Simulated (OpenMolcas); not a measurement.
# Ir²⁺ among point charges: CASSCF and CASPT2 levels and susceptibility, part 2 of 2

How does a field of 4 point charges split the states of Ir²⁺, and what χT follows?

OpenMolcas 26.06; ANO-RCC-VTZP, DKH2, active space 7 electrons in 5 orbitals (5d), orbitals: per spin and parity. Surroundings: 4 point charges of -1.3 e arranged as a square (D4h), 2.15 Å from the ion. Earlier steps stand in the parts before.

### Step 6. CASPT2: IPEA 0.25, imaginary shift 0.1 (closed shells correlated: 5s 5p)

a.inp

```
>>> COPY JOB001 $Project.JobIph
&CASPT2
Multistate=10 1 2 3 4 5 6 7 8 9 10
NoMult
Frozen=14 16
IPEA=0.25
Imaginary=0.1
MaxIter=60
WThr=0.0 0.3 0.05
PrWF=0.5
NoMix
>>> COPY JOB002 $Project.JobIph
&CASPT2
Multistate=40 1 2 3 4 5 6 7 8 9 10 11 12 13 14 15 16 17 18 19 20 21 22
23 24 25 26 27 28 29 30 31 32 33 34 35 36 37 38 39 40
NoMult
Frozen=14 16
IPEA=0.25
Imaginary=0.1
MaxIter=60
WThr=0.0 0.3 0.05
PrWF=0.5
NoMix
```

Log (excerpt; [...] marks lines left out):

```text
[...]
      Active orbitals                            5   0
[...]
      E2 (Variational):          -0.3992158971
      Total energy:          -17812.8204961099
[...]
::    CASPT2 Root  1     Total energy: -17812.82049611
::    CASPT2 Root  2     Total energy: -17812.82049613
[...]
::    CASPT2 Root 27     Total energy: -17812.69250526
::    CASPT2 Root 28     Total energy: -17812.68096146
::    CASPT2 Root 29     Total energy: -17812.67604673
::    CASPT2 Root 30     Total energy: -17812.67604674
```

This run: 14 s of run time, 1 thread of Arm Neoverse N1, shared host.

SS-CASPT2: lowest energy less the reference's lowest, -0.3992 hartree; reference weights 0.914 to 0.929.

Spin-free states, with their symmetry labels:

```
state  degeneracy  E (cm-1)  free-ion L (%)
   4E           2         0          F (78)
  4B2           1      2922         F (100)
  4A2           1      3484          F (91)
   2E           2      8368          H (54)
  2B2           1      9189          G (45)
  4B1           1      9375         F (100)
  2A1           1      9726          G (57)
   4E           2      9778          F (88)
  2A2           1     11869          G (63)
   2E           2     11991          H (57)
  2A2           1     12509          P (60)
  2B1           1     13769          G (31)
   2E           2     14621          H (27)
  2A1           1     16800          G (76)
   4E           2     17343          P (65)
  2B2           1     17394          D (46)
  2A2           1     18412          H (80)
   2E           2     19247          G (79)
  2B1           1     19637          G (62)
  2A1           1     21054          D (65)
   2E           2     21541          H (43)
   2E           2     23622          P (52)
  2A1           1     23747          G (57)
  2A2           1     24410          H (72)
```

With spin-orbit coupling:

```json
{"E (cm-1)": "0", "Degeneracy": "2", "Label": "E3/2", "2S+1": "4", "g": "0.98 0.98 3.76"}
{"E (cm-1)": "870", "Degeneracy": "2", "Label": "E1/2", "2S+1": "4", "g": "0.93 5.69 5.69"}
{"E (cm-1)": "980", "Degeneracy": "2", "Label": "E3/2", "2S+1": "4", "g": "0.27 0.27 6.78"}
{"E (cm-1)": "3850", "Degeneracy": "2", "Label": "E1/2", "2S+1": "4", "g": "0.78 0.78 8.06"}
{"E (cm-1)": "4960", "Degeneracy": "2", "Label": "E1/2", "2S+1": "4", "g": "1.70 1.70 6.17"}
{"E (cm-1)": "6870", "Degeneracy": "2", "Label": "E1/2", "2S+1": "4", "g": "2.27 2.27 6.64"}
{"E (cm-1)": "6970", "Degeneracy": "2", "Label": "E3/2", "2S+1": "4", "g": "0.10 0.10 1.89"}
{"E (cm-1)": "8730", "Degeneracy": "2", "Label": "E3/2", "2S+1": "4", "g": "0.41 2.82 2.82"}
{"E (cm-1)": "9340", "Degeneracy": "2", "Label": "E1/2", "2S+1": "4", "g": "0.15 0.15 1.03"}
{"E (cm-1)": "12170", "Degeneracy": "2", "Label": "E3/2", "2S+1": "4", "g": "0.19 3.68 3.68"}
{"E (cm-1)": "12900", "Degeneracy": "2", "Label": "E1/2", "2S+1": "4", "g": "1.10 1.10 5.02"}
{"E (cm-1)": "13740", "Degeneracy": "2", "Label": "E3/2", "2S+1": "2", "g": "2.45 2.45 2.76"}
{"E (cm-1)": "14110", "Degeneracy": "2", "Label": "E1/2", "2S+1": "4", "g": "1.47 1.47 3.82"}
{"E (cm-1)": "14800", "Degeneracy": "2", "Label": "E1/2", "2S+1": "2", "g": "0.08 1.61 1.61"}
{"E (cm-1)": "15420", "Degeneracy": "2", "Label": "E3/2", "2S+1": "2", "g": "0.02 0.02 6.89"}
{"E (cm-1)": "15660", "Degeneracy": "2", "Label": "E1/2", "2S+1": "4", "g": "0.64 0.99 0.99"}
{"E (cm-1)": "16080", "Degeneracy": "2", "Label": "E3/2", "2S+1": "4", "g": "1.39 1.39 2.98"}
{"E (cm-1)": "16840", "Degeneracy": "2", "Label": "E3/2", "2S+1": "2", "g": "1.55 2.44 2.44"}
{"E (cm-1)": "17260", "Degeneracy": "2", "Label": "E1/2", "2S+1": "2", "g": "1.46 1.46 2.65"}
{"E (cm-1)": "17410", "Degeneracy": "2", "Label": "E3/2", "2S+1": "4", "g": "2.32 2.34 2.34"}
{"E (cm-1)": "19700", "Degeneracy": "2", "Label": "E1/2", "2S+1": "2", "g": "0.08 1.98 1.98"}
{"E (cm-1)": "20650", "Degeneracy": "2", "Label": "E3/2", "2S+1": "4", "g": "0.13 0.63 0.63"}
{"E (cm-1)": "21150", "Degeneracy": "2", "Label": "E1/2", "2S+1": "4", "g": "1.80 1.80 2.09"}
{"E (cm-1)": "21510", "Degeneracy": "2", "Label": "E3/2", "2S+1": "4", "g": "0.25 1.55 1.55"}
```

Powder χT (cm³ K/mol): 0.51 at 2 K, 0.53 at 5 K, 0.56 at 10 K, 0.61 at 20 K, 0.78 at 50 K, 1.06 at 100 K, 1.34 at 150 K, 1.61 at 200 K, 1.89 at 250 K, 2.15 at 300 K.

### Step 7. The methods side by side

A. CASSCF
B. SS-CASPT2, IPEA 0.25, imaginary shift 0.1 (closed shells correlated: 5s 5p)

```
method  ground state  first state of that spin (cm-1)  first gap with spin-orbit (cm-1)  χT at 300 K
     A            4E                         4A2 1730                             299.4         3.38
     B            4E                         4B2 2922                             872.9         2.15
```

### Step 8. What came out

This closing draws on all 2 parts.

| quantity | value |
| --- | --- |
| method | SS-CASPT2, IPEA 0.25, imaginary shift 0.1 (closed shells correlated: 5s 5p) |
| spin-free ground state | 4E, 2-fold in its orbital part |
| first state of the same spin within the active space | 4B2 at 2920 cm⁻¹ |
| lowest level | 2-fold E3/2, g = 0.98, 0.98, 3.76 |
| next level | 872.9 cm⁻¹ |
| χT at 300 K | 2.15 cm³ K/mol |
| effective moment at 300 K | 4.14 μB |

Cost by method:

```
                                              method  time of its own steps  time with the reference
                                           A. CASSCF                   18 s                     18 s
B. SS-CASPT2, IPEA 0.25, imaginary shift 0.1, +5s 5p                   14 s                     32 s
```

Times are of one thread on a shared host.

**Reading.** The spin-free ground state (4E) comes to 78 % from free-ion F terms and keeps the highest spin of the shell. χT at 300 K is 2.15, against 1.88 cm³ K/mol for the spin alone, so orbital moment adds to it. An active space of the d shell alone favours high spin; real ions in strong fields can be low spin. The field of point charges can differ much from that of real complexes. With metal d orbitals alone active, the gaps between spin states are rough; where two lie within a few thousand cm-1, their order is open. Point charges carry no covalency, so the field is a model and not that of real ligands.
